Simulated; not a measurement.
**GaIr: one cell under several functionals**

How much do pressure and electronic structure of GaIr hang on the functional? The cell is held and solved under LDA, r²SCAN, PBE. Some runs scale the volume too.

Program: an electronic-structure code. Level of theory: DFT, scalar-relativistic, functionals as named in each step. These are calculated values, not measurements.

## Step 1: Starting point

It takes space group Pm-3m (No. 221, cubic). The conventional cell has a = 3.029 Å, b = 3.029 Å, c = 3.029 Å, α = 90.00°, β = 90.00°, γ = 90.00°. Ga (site symmetry m-3m) has 8 Ir at 2.62 Å as nearest neighbours. Around Ir (site symmetry m-3m) lie 8 Ga at 2.62 Å.

Structure file:

```xyz
2
Lattice="3.0285 0.0000 0.0000 0.0000 3.0285 0.0000 0.0000 0.0000 3.0285" Properties=species:S:1:pos:R:3 pbc="T T T"
Ga    0.0000    0.0000    0.0000
Ir    1.5143    1.5143    1.5143
```

Atoms are numbered in the order of the input: Ga1, Ir2.

## Step 2: LDA, LAPW

input.yaml

```yaml
crystal:
  lattice:
    - [3.02850068, 0.0, 0.0]
    - [0.0, 3.02850068, 0.0]
    - [0.0, 0.0, 3.02850068]
  atoms:
    - { symbol: Ga, position: [0.0, 0.0, 0.0] }
    - { symbol: Ir, position: [0.5, 0.5, 0.5] }
kpoints:
  mp_grid: { grid: [12, 12, 12] }
  band_path:
    path:
      - [0.0, 0.0, 0.0]
      - [0.0, 0.5, 0.0]
      - [0.5, 0.5, 0.0]
      - [0.0, 0.0, 0.0]
      - [0.5, 0.5, 0.5]
      - [0.0, 0.5, 0.0]
      - [0.5, 0.5, 0.5]
      - [0.5, 0.5, 0.0]
    npoints: 5
scf:
  occupations: { method: fermi_dirac, width: 0.08 }
hamiltonian:
  xc: lda
  pseudopotentials: { kind: all_electron, lapw: { basis_error: 0.001 } }
output:
  forces: true
  stress: true
  eigenvalues: true
```

Command:

```bash
> dft run input.yaml --threads 1 --pin off --max-ram 2048MiB --backend cpu --events-out ev --progress --plain --runs-dir out
```

The program printed (excerpt; [...] marks lines left out):

```text
LAPW: plane waves up to 8.723 Å⁻¹, error target 1.0e-3 eV per atom; small_component_spin mean_spin; Ga in spheres of 1.279 Å, 21 of its electrons in bands, Dirac shells []; Ir in spheres of 1.344 Å, 41 of its electrons in bands, Dirac shells []
[...]
Pseudopotentials: kind: all_electron
Pseudopotential: Ga, LAPW, valence charge 21, Koelling and Harmon's equation, gaussian nucleus
Pseudopotential: Ir, LAPW, valence charge 41, Koelling and Harmon's equation, gaussian nucleus
Functional definition: SPW92
[...]
Crystal: 2 atoms, lattice volume = 27.777 Å³
Basis set: ecut = 289.87734950994667 eV, 305 PW (Γ), exchange–correlation at level 2
Bands: 38, of which v1, the nominal top of the filled ones, is band 31 counted from 1 (30 counted from 0)
Symmetry: 48 space group operations
Space group: Pm-3m (ITA 221), of the structure as read, at distance tolerance 3.0e-5 Å
k-points: 84 of 1728
[...]
SCF iter   1: F=—  HF=-537579.237687 eV  |F-HF|=—  |Δ(HF+E_count)|=         —  Δρ=2.98e-2  dr2=3.83e-1  ethr=6.17e-4  ⟨swp⟩=2.5  Hψ=19826  notcnv=0
[...]
the basis was enlarged: its passes take 272.6 KiB over the memory plan, 1 of 1 planned eigensolver slots
[...]
SCF iter  10: F=-537578.951652 eV  HF=-537578.951652 eV  |F-HF|=2.89e-8  |Δ(HF+E_count)|=   3.14e-8  Δρ=1.05e-5  dr2=3.34e-8  ethr=2.48e-10  ⟨swp⟩=2.0  Hψ=9135  notcnv=0
[...]
NSCF: frozen V_eff on 36 k-points
SCF converged after 10 iterations
Free energy (F): -537578.951652 eV
[...]
E sigma→0 (E₀):  -537578.943947 eV
Entropy (-TS):   -0.015411 eV (-7.705 meV/atom)
Fermi energy:    24.651293 eV
[...]
--- Forces (eV/Å), atoms counted from 1 ---
  atom   1  Ga    -0.00000000     0.00000000     0.00000000
  atom   2  Ir    -0.00000000     0.00000000     0.00000000
[...]
--- Stress (GPa, compression-positive) ---
       -7.104559      -0.000000       0.000000
       -0.000000      -7.104559       0.000000
        0.000000       0.000000      -7.104559
  P = ⅓ Tr σ = -7.1046 GPa (-71.046 kbar)
--- Band table (eV; the first three rows and the last of 84) ---
[...]
```

Wall time 21 s (1 thread, shared host).

In short: pressure -7.10 GPa; no gap.

## Step 3: LDA, PAW

Changes to input.yaml since step 2:

```diff
@@ -25,3 +25,3 @@
   xc: lda
-  pseudopotentials: { kind: all_electron, lapw: { basis_error: 0.001 } }
+  pseudopotentials: { kind: paw }
 output:
@@ -30 +30,2 @@
   eigenvalues: true
+  efg: { contact_densities: true }
```

Command:

```bash
> dft run input.yaml --threads 1 --pin off --max-ram 2048MiB --backend cpu --events-out ev --progress --plain --runs-dir out
```

The program printed (excerpt; [...] marks lines left out):

```text
Ir: output.efg is read without spin–orbit coupling, which moves field gradients at and beside such atoms by some per cent and up to a factor of two; PAW files take it under magnetization.noncollinear and magnetization.spin_orbit
[...]
Pseudopotentials: kind: paw
Pseudopotential: Ga, paw, valence charge 13, recommended cutoff 420 eV (normal)
Pseudopotential: Ir, paw, valence charge 17, recommended cutoff 420 eV (normal)
[... 1 set-up line as earlier in the session ...]
[...]
Crystal: 2 atoms, lattice volume = 27.777 Å³
Basis set: ecut = 420 eV, 515 PW (Γ)
Bands: 19, of which v1, the nominal top of the filled ones, is band 15 counted from 1 (14 counted from 0)
[... 2 set-up lines as earlier in the session ...]
k-points: 84 of 1728
[...]
  atom   1  Ga    -0.00000000    -0.00000000    -0.00000000
  atom   2  Ir     0.00000000    -0.00000000    -0.00000000
[...]
--- Stress (GPa, compression-positive) ---
       -7.153769       0.000000      -0.000000
        0.000000      -7.153769       0.000000
        0.000000       0.000000      -7.153769
  P = ⅓ Tr σ = -7.1538 GPa (-71.538 kbar)
--- PAW observables at the nuclei: V_zz in 10²¹ V/m², potentials from the cell's mean, atoms counted from 1 ---
  atom   1  Ga V_zz =    +0.000000   η = 0.0000   by run symmetry: forbidden
            electrostatic potential = -4145.786739 V   contact ρ = 186459.633552 e/Å³
  atom   2  Ir V_zz =    +0.000000   η = 0.0000   by run symmetry: forbidden
            electrostatic potential = -15791.701913 V   contact ρ = 11123631.110586 e/Å³
--- Band table (eV; the first three rows and the last of 84) ---
  k-point 0: bands = ["-72.4405", "-29.2305", "-29.2305", "-29.2305", "4.4814", "4.4814", "4.7250", "4.7250", "4.7250", "7.3317", "15.0324", "15.0324", "18.6916", "18.6916", "18.6916", "23.8660", "23.8660", "23.8660", "29.0697"]
[...]
```

Run time: 3.3 s. Hardware: 1 thread, shared host.

Read from it: pressure -7.15 GPa; no gap.

## Step 4: r²SCAN, LAPW

Changes to input.yaml since step 3:

```diff
@@ -24,4 +24,4 @@
 hamiltonian:
-  xc: lda
-  pseudopotentials: { kind: paw }
+  xc: r2scan
+  pseudopotentials: { kind: all_electron, lapw: { basis_error: 0.001 } }
 output:
@@ -30,2 +30 @@
   eigenvalues: true
-  efg: { contact_densities: true }
```

Command:

```bash
> dft run input.yaml --threads 1 --pin off --max-ram 2048MiB --backend cpu --events-out ev --progress --plain --runs-dir out
```

The program printed (excerpt; [...] marks lines left out):

```text
LAPW: plane waves up to 8.719 Å⁻¹, error target 1.0e-3 eV per atom; small_component_spin mean_spin; Ga in spheres of 1.278 Å, 21 of its electrons in bands, Dirac shells []; Ir in spheres of 1.344 Å, 41 of its electrons in bands, Dirac shells []
[...]
[... 3 set-up lines as earlier in the session ...]
Functional definition: r2SCAN
[...]
Crystal: 2 atoms, lattice volume = 27.777 Å³
Basis set: ecut = 289.63156966926977 eV, 305 PW (Γ), exchange–correlation at level 3
Bands: 38, of which v1, the nominal top of the filled ones, is band 31 counted from 1 (30 counted from 0)
[... 2 set-up lines as earlier in the session ...]
k-points: 84 of 1728
[...]
the basis was enlarged: its passes take 2.3 MiB over the memory plan, 1 of 1 planned eigensolver slots
[...]
SCF iter  10: F=-537991.102885 eV  HF=-537991.102885 eV  |F-HF|=3.18e-8  |Δ(HF+E_count)|=   1.56e-7  Δρ=1.44e-5  dr2=6.64e-8  dr2_τ=5.71e-8  ethr=6.71e-10  ⟨swp⟩=3.0  Hψ=9449  notcnv=0
[...]
NSCF: frozen V_eff on 36 k-points
SCF converged after 10 iterations
Free energy (F): -537991.102885 eV
[...]
E sigma→0 (E₀):  -537991.095695 eV
Entropy (-TS):   -0.014381 eV (-7.191 meV/atom)
Fermi energy:    24.989061 eV
[...]
--- Forces (eV/Å), atoms counted from 1 ---
  atom   1  Ga    -0.00000000     0.00000000     0.00000000
  atom   2  Ir    -0.00000000     0.00000000    -0.00000000
[...]
--- Stress (GPa, compression-positive) ---
       -0.587179      -0.000000       0.000000
       -0.000000      -0.587179       0.000000
        0.000000       0.000000      -0.587179
  P = ⅓ Tr σ = -0.5872 GPa (-5.872 kbar)
--- Band table (eV; the first three rows and the last of 84) ---
[...]
```

Run time: 24 s. Hardware: 1 thread, shared host.

Read from it: pressure -0.59 GPa; no gap.

## Step 5: r²SCAN, PAW

Changes to input.yaml since step 4:

```diff
@@ -25,3 +25,3 @@
   xc: r2scan
-  pseudopotentials: { kind: all_electron, lapw: { basis_error: 0.001 } }
+  pseudopotentials: { kind: paw }
 output:
@@ -30 +30,2 @@
   eigenvalues: true
+  efg: { contact_densities: true }
```

Command:

```bash
> dft run input.yaml --threads 1 --pin off --max-ram 2048MiB --backend cpu --events-out ev --progress --plain --runs-dir out
```

The program printed (excerpt; [...] marks lines left out):

```text
Ir: output.efg is read without spin–orbit coupling, which moves field gradients at and beside such atoms by some per cent and up to a factor of two; PAW files take it under magnetization.noncollinear and magnetization.spin_orbit
[...]
[... 1 set-up line as earlier in the session ...]
Pseudopotential: Ga, paw, valence charge 13, recommended cutoff 500 eV (meta_gga)
Pseudopotential: Ir, paw, valence charge 17, recommended cutoff 500 eV (meta_gga)
[... 1 set-up line as earlier in the session ...]
[...]
Crystal: 2 atoms, lattice volume = 27.777 Å³
Basis set: ecut = 500 eV, 739 PW (Γ), exchange–correlation on 96×96×96 points (64 copies of the dense FFT grid, shifted against one another)
Bands: 19, of which v1, the nominal top of the filled ones, is band 15 counted from 1 (14 counted from 0)
[... 2 set-up lines as earlier in the session ...]
k-points: 84 of 1728
[...]
  atom   1  Ga    -0.00000000     0.00000000     0.00000000
  atom   2  Ir     0.00000000    -0.00000000     0.00000000
[...]
--- Stress (GPa, compression-positive) ---
       -0.557425       0.000000       0.000000
       -0.000000      -0.557425       0.000000
        0.000000       0.000000      -0.557425
  P = ⅓ Tr σ = -0.5574 GPa (-5.574 kbar)
--- PAW observables at the nuclei: V_zz in 10²¹ V/m², potentials from the cell's mean, atoms counted from 1 ---
  atom   1  Ga V_zz =    -0.000000   η = 0.0000   by run symmetry: forbidden
            electrostatic potential = -4146.300374 V   contact ρ = 187235.445753 e/Å³
  atom   2  Ir V_zz =    -0.000000   η = 0.0000   by run symmetry: forbidden
            electrostatic potential = -15791.678624 V   contact ρ = 11161016.569858 e/Å³
--- Band table (eV; the first three rows and the last of 84) ---
  k-point 0: bands = ["-74.1889", "-30.4514", "-30.4514", "-30.4514", "4.1609", "4.1609", "4.4136", "4.4136", "4.4136", "7.0287", "15.0580", "15.0580", "18.7814", "18.7814", "18.7814", "24.3926", "24.3926", "24.3926", "30.2941"]
[...]
```

Wall time 5.8 s (1 thread, shared host).

This run gives: pressure -0.56 GPa; no gap.

## Step 6: r²SCAN, LAPW, volume × 1.04

input.yaml

```yaml
crystal:
  lattice:
    - [3.0683539434, 0.0, 0.0]
    - [0.0, 3.0683539434, 0.0]
    - [0.0, 0.0, 3.0683539434]
  atoms:
    - { symbol: Ga, position: [0.0, 0.0, 0.0] }
    - { symbol: Ir, position: [0.5, 0.5, 0.5] }
kpoints:
  mp_grid: { grid: [12, 12, 12] }
scf:
  occupations: { method: fermi_dirac, width: 0.08 }
hamiltonian:
  xc: r2scan
  pseudopotentials: { kind: all_electron, lapw: { basis_error: 0.001 } }
output:
  forces: true
  stress: true
  eigenvalues: true
```

Command:

```bash
> dft run input.yaml --threads 1 --pin off --max-ram 2048MiB --backend cpu --events-out ev --progress --plain --runs-dir out
```

The program printed (excerpt; [...] marks lines left out):

```text
LAPW: plane waves up to 8.580 Å⁻¹, error target 1.0e-3 eV per atom; small_component_spin mean_spin; Ga in spheres of 1.295 Å, 21 of its electrons in bands, Dirac shells []; Ir in spheres of 1.362 Å, 41 of its electrons in bands, Dirac shells []
[...]
[... 4 set-up lines as earlier in the session ...]
[...]
Crystal: 2 atoms, lattice volume = 28.888 Å³
Basis set: ecut = 280.4842019778405 eV, 305 PW (Γ), exchange–correlation at level 3
Bands: 38, of which v1, the nominal top of the filled ones, is band 31 counted from 1 (30 counted from 0)
[... 1 set-up line as earlier in the session ...]
Space group: Pm-3m (ITA 221), of the structure as read, at distance tolerance 3.1e-5 Å
k-points: 84 of 1728
[...]
the basis was enlarged: its passes take 2.3 MiB over the memory plan, 1 of 1 planned eigensolver slots
[...]
SCF iter  10: F=-537991.067864 eV  HF=-537991.067864 eV  |F-HF|=5.45e-8  |Δ(HF+E_count)|=   2.32e-7  Δρ=1.58e-5  dr2=8.49e-8  dr2_τ=9.45e-8  ethr=7.76e-10  ⟨swp⟩=3.0  Hψ=9501  notcnv=0
[...]
SCF converged after 10 iterations
Free energy (F): -537991.067864 eV
[...]
E sigma→0 (E₀):  -537991.060308 eV
Entropy (-TS):   -0.015113 eV (-7.556 meV/atom)
Fermi energy:    23.791103 eV
[...]
--- Forces (eV/Å), atoms counted from 1 ---
  atom   1  Ga    -0.00000000     0.00000000     0.00000000
  atom   2  Ir    -0.00000000     0.00000000    -0.00000000
[...]
--- Stress (GPa, compression-positive) ---
       -9.167430       0.000000       0.000000
        0.000000      -9.167430       0.000000
        0.000000       0.000000      -9.167430
  P = ⅓ Tr σ = -9.1674 GPa (-91.674 kbar)
--- Band table (eV; the first three rows and the last of 84) ---
[...]
```

It took 20 s on 1 thread, shared host.

This run gives: pressure -9.17 GPa; no gap.

[end of part 1 of 2]
